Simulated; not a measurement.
# Te2Au: one candidate structure, part 2 of 2

Aim: relax Te2Au from this start, structure reported for this formula (C2/m, No. 12), and see where it ends.

DFT PBE, scalar-relativistic, plane waves, PAW.

### Step 4. Changing settings: xc rpbe, hubbard.sites [{species: Au, l: d, u_eff: 4.0}], hubbard.double_counting fll, occupations.method tetrahedron_uncorrected, width left out

The input, input.yaml:

```yaml
crystal:
  lattice:
    - [3.6593353226, -2.1163763737, 0.0008103266]
    - [3.6593353226, 2.1163763737, 0.0008103266]
    - [-0.0024611216, 0.0, 5.1915769309]
  atoms:
    - { symbol: Te, position: [0.6780017647, 0.6780017647, 0.711039503] }
    - { symbol: Te, position: [0.3219982353, 0.3219982353, 0.288960497] }
    - { symbol: Au, position: [0.0, 0.0, 0.0] }
basis:
  ecutwfc: 420
kpoints:
  mp_grid: { grid: [12, 12, 10] }
hamiltonian:
  xc: rpbe
  hubbard: { sites: [{ species: Au, l: d, u_eff: 4.0 }], double_counting: fll }
scf:
  occupations: { method: tetrahedron_uncorrected }
output:
  forces: true
  eigenvalues: true
  stress: true
```

Run with:

```bash
$ dft run input.yaml --threads 1 --pin off --max-ram 2560MiB --backend cpu --events-out ev --progress --plain --runs-dir out
```

The log of the run, cut to the lines that bear on the results:

```text
Warning: RAYON_NUM_THREADS=1 ignored (pool sized by the plan → 1); use --threads N
Te: projections on atomic orbitals take those of the free atom [Kr] 4d10 5s2 5p4, of charge +0.00 (hamiltonian.pseudopotentials.projection_atoms); the dataset's partial waves leave at most 7.8e-6 of an orbital's norm unspanned inside its sphere
Au: projections on atomic orbitals take those of the free atom [Kr 4d10 4f14] 5s2 5p6 5d10 6s1, of charge +0.00 (hamiltonian.pseudopotentials.projection_atoms); the dataset's partial waves leave at most 9.9e-5 of an orbital's norm unspanned inside its sphere
[...]
Pseudopotentials: kind: paw
Pseudopotential: Te, paw, valence charge 16, recommended cutoff 420 eV (normal), Te.paw
Pseudopotential: Au, paw, valence charge 19, recommended cutoff 420 eV (normal), Au.paw
Functional definition: RPBE
[...]
Crystal: 3 atoms, lattice volume = 80.413 Å³
[...]
k-points: 398 of 1440
[...]
SCF iter   1: F=—  HF=-27142.508663 eV  |F-HF|=—  |Δ(HF+E_count)|=         —  Δρ=7.99e-2  dr2=9.69e0  ethr=3.10e-3  ⟨swp⟩=7.3  Hψ=54184  notcnv=0
[...]
SCF iter  10: F=-27140.564023 eV  HF=-27140.564023 eV  |F-HF|=2.29e-8  |Δ(HF+E_count)|=   3.58e-7  Δρ=4.50e-6  dr2=2.14e-8  ethr=1.96e-10  ⟨swp⟩=8.8  Hψ=51717  notcnv=0
[...]
SCF converged after 10 iterations
Free energy (F): -27140.564023 eV
[...]
E sigma→0 (E₀):  -27140.564023 eV
Entropy (-TS):   -0.000003 eV (-0.001 meV/atom)
Fermi energy:    11.997028 eV
[...]
--- Forces (eV/Å), atoms counted from 1 ---
  atom   1  Te     0.04936228    -0.00000000    -0.31122845
  atom   2  Te    -0.04936228     0.00000000     0.31122845
  atom   3  Au     0.00000000     0.00000000     0.00000000
[...]
--- Stress (GPa, compression-positive) ---
        3.445966      -0.000000       0.107507
       -0.000000       3.041742       0.000000
        0.107507       0.000000       2.259448
  P = ⅓ Tr σ = 2.9157 GPa (29.157 kbar)
--- Band table (eV; the first three rows and the last of 398) ---
[...]
Occupation matrices written to <dir>
```

Wall time 46 s (1 thread of INTEL XEON PLATINUM 8581C at 2.10GHz (Emerald Rapids), shared host); peak memory 1.5 GiB.

| run | ending | energy change | pressure (GPa) | gap (eV) | force (eV/Å) | cycles | time |
| --- | --- | --- | --- | --- | --- | --- | --- |
| step 3 | converged | - | 0.0 | 0.00 | 0.00 | - | 5.3 min |
| variant | converged | not comparable | 2.9 | 0.00 | 0.32 | 10 | 46 s |

After a change of functional the difference of the totals has no physical meaning; the pressure goes from 0.0 to 2.9 GPa and the largest force goes from 0.00 to 0.32 eV/Å. The Hubbard U and smearing changed too.

### Step 5. Results

This closing draws on all 2 parts. Changes of volume or cell count from the first structure of part 1.

Formation energies count from the elements, computed with the same settings in runs not shown here.

```
                          quantity                                                                      value
               cell (conventional)  a = 7.319 Å, b = 4.233 Å, c = 5.192 Å, α = 90.00°, β = 90.01°, γ = 90.00°
                       space group                                                              C2/m (No. 12)
                            volume                                                              26.80 Å³/atom
                   gap on the mesh                                                               none (metal)
formation energy from the elements                                                             -0.071 eV/atom
```

In words: The space group stayed C2/m, and from the first guess the volume went from 26.77 to 26.80 Å³/atom. With -0.07 eV/atom it lies under the elements, which doesn't yet make it stable against other compounds of them. The runs treat Au, Te without spin-orbit coupling.
